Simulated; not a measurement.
# SiO2: the cost of one run

Method: DFT PBE, scalar-relativistic, plane waves, PAW.

## Step 1: The system as given

The structure is orthorhombic, space group Ima2 (No. 46). The conventional cell has a = 10.217 Å, b = 7.958 Å, c = 4.957 Å, α = 90.00°, β = 90.00°, γ = 90.00°. Around Si (site symmetry 1) lie 4 O at 1.61 to 1.62 Å. Around O (site symmetry 1) lie 2 Si at 1.62 Å. Around O (site symmetry m) lie 2 Si at 1.62 Å. O (site symmetry 2) is surrounded by 2 Si at 1.61 Å.

As a file:

```cif
data_structure
_symmetry_space_group_name_H-M 'Ima2'
_symmetry_Int_Tables_number 46
_cell_length_a 10.2170
_cell_length_b 7.9579
_cell_length_c 4.9565
_cell_angle_alpha 90.000
_cell_angle_beta 90.000
_cell_angle_gamma 90.000
_cell_volume 402.99
loop_
_atom_site_label
_atom_site_type_symbol
_atom_site_symmetry_multiplicity
_atom_site_Wyckoff_symbol
_atom_site_fract_x
_atom_site_fract_y
_atom_site_fract_z
_atom_site_occupancy
Si1 Si 8 c 0.10183 0.35660 0.50000 1
O1 O 8 c 0.07933 0.19059 0.68477 1
O2 O 4 b 0.25000 0.42453 0.54157 1
O3 O 4 a 0.00000 0.50000 0.59431 1
```

The runs take a perfect supercell of 48 atoms; the defect goes to fractional position (0.079, 0.191, 0.342).

## Step 2: The perfect supercell

File input.yaml:

```yaml
crystal:
  lattice:
    - [10.217, 0.0, 0.0]
    - [0.0, 7.9579, 0.0]
    - [0.0, 0.0, 9.913]
  atoms:
    - { symbol: Si, position: [0.10183, 0.3566, 0.25] }
    - { symbol: Si, position: [0.60183, 0.8566, 0.0] }
    - { symbol: Si, position: [0.10183, 0.3566, 0.75] }
    - { symbol: Si, position: [0.60183, 0.8566, 0.5] }
    - { symbol: Si, position: [0.39817, 0.1434, 0.0] }
    - { symbol: Si, position: [0.39817, 0.1434, 0.5] }
    - { symbol: Si, position: [0.89817, 0.6434, 0.25] }
    - { symbol: Si, position: [0.89817, 0.6434, 0.75] }
    - { symbol: Si, position: [0.39817, 0.3566, 0.25] }
    - { symbol: Si, position: [0.89817, 0.8566, 0.0] }
    - { symbol: Si, position: [0.39817, 0.3566, 0.75] }
    - { symbol: Si, position: [0.89817, 0.8566, 0.5] }
    - { symbol: Si, position: [0.10183, 0.1434, 0.0] }
    - { symbol: Si, position: [0.10183, 0.1434, 0.5] }
    - { symbol: Si, position: [0.60183, 0.6434, 0.25] }
    - { symbol: Si, position: [0.60183, 0.6434, 0.75] }
    - { symbol: O, position: [0.07933, 0.19059, 0.342385] }
    - { symbol: O, position: [0.57933, 0.69059, 0.092385] }
    - { symbol: O, position: [0.07933, 0.19059, 0.842385] }
    - { symbol: O, position: [0.57933, 0.69059, 0.592385] }
    - { symbol: O, position: [0.42067, 0.30941, 0.092385] }
    - { symbol: O, position: [0.42067, 0.30941, 0.592385] }
    - { symbol: O, position: [0.92067, 0.80941, 0.342385] }
    - { symbol: O, position: [0.92067, 0.80941, 0.842385] }
    - { symbol: O, position: [0.42067, 0.19059, 0.342385] }
    - { symbol: O, position: [0.92067, 0.69059, 0.092385] }
    - { symbol: O, position: [0.42067, 0.19059, 0.842385] }
    - { symbol: O, position: [0.92067, 0.69059, 0.592385] }
    - { symbol: O, position: [0.07933, 0.30941, 0.092385] }
    - { symbol: O, position: [0.07933, 0.30941, 0.592385] }
    - { symbol: O, position: [0.57933, 0.80941, 0.342385] }
    - { symbol: O, position: [0.57933, 0.80941, 0.842385] }
    - { symbol: O, position: [0.25, 0.42453, 0.270785] }
    - { symbol: O, position: [0.75, 0.92453, 0.020785] }
    - { symbol: O, position: [0.25, 0.42453, 0.770785] }
    - { symbol: O, position: [0.75, 0.92453, 0.520785] }
    - { symbol: O, position: [0.25, 0.07547, 0.020785] }
    - { symbol: O, position: [0.25, 0.07547, 0.520785] }
    - { symbol: O, position: [0.75, 0.57547, 0.270785] }
    - { symbol: O, position: [0.75, 0.57547, 0.770785] }
    - { symbol: O, position: [0.5, 0.0, 0.047155] }
    - { symbol: O, position: [0.0, 0.5, 0.297155] }
    - { symbol: O, position: [0.5, 0.0, 0.547155] }
    - { symbol: O, position: [0.0, 0.5, 0.797155] }
    - { symbol: O, position: [0.0, 0.0, 0.047155] }
    - { symbol: O, position: [0.0, 0.0, 0.547155] }
    - { symbol: O, position: [0.5, 0.5, 0.297155] }
    - { symbol: O, position: [0.5, 0.5, 0.797155] }
basis:
  ecutwfc: 420
  fft_grid_basis: typed
kpoints:
  mp_grid: { grid: [1, 2, 1] }
hamiltonian:
  xc: pbe
  pseudopotentials: { kind: paw }
scf:
  occupations: { method: gaussian, width: 0.05 }
output:
  forces: true
  stress: false
  eigenvalues: true
  bader: false
  write_density: true
  volumetric_format: npy
```

Command:

```bash
dft run input.yaml --threads 4 --pin off --max-ram 10240MiB --backend cpu --events-out ev --progress --plain --runs-dir out
```

Q: Estimate wall time and peak memory on 4 threads of Intel Xeon 6975P-C (Granite Rapids), shared host.

About 2.5 s, with a peak of 1.7 GiB.
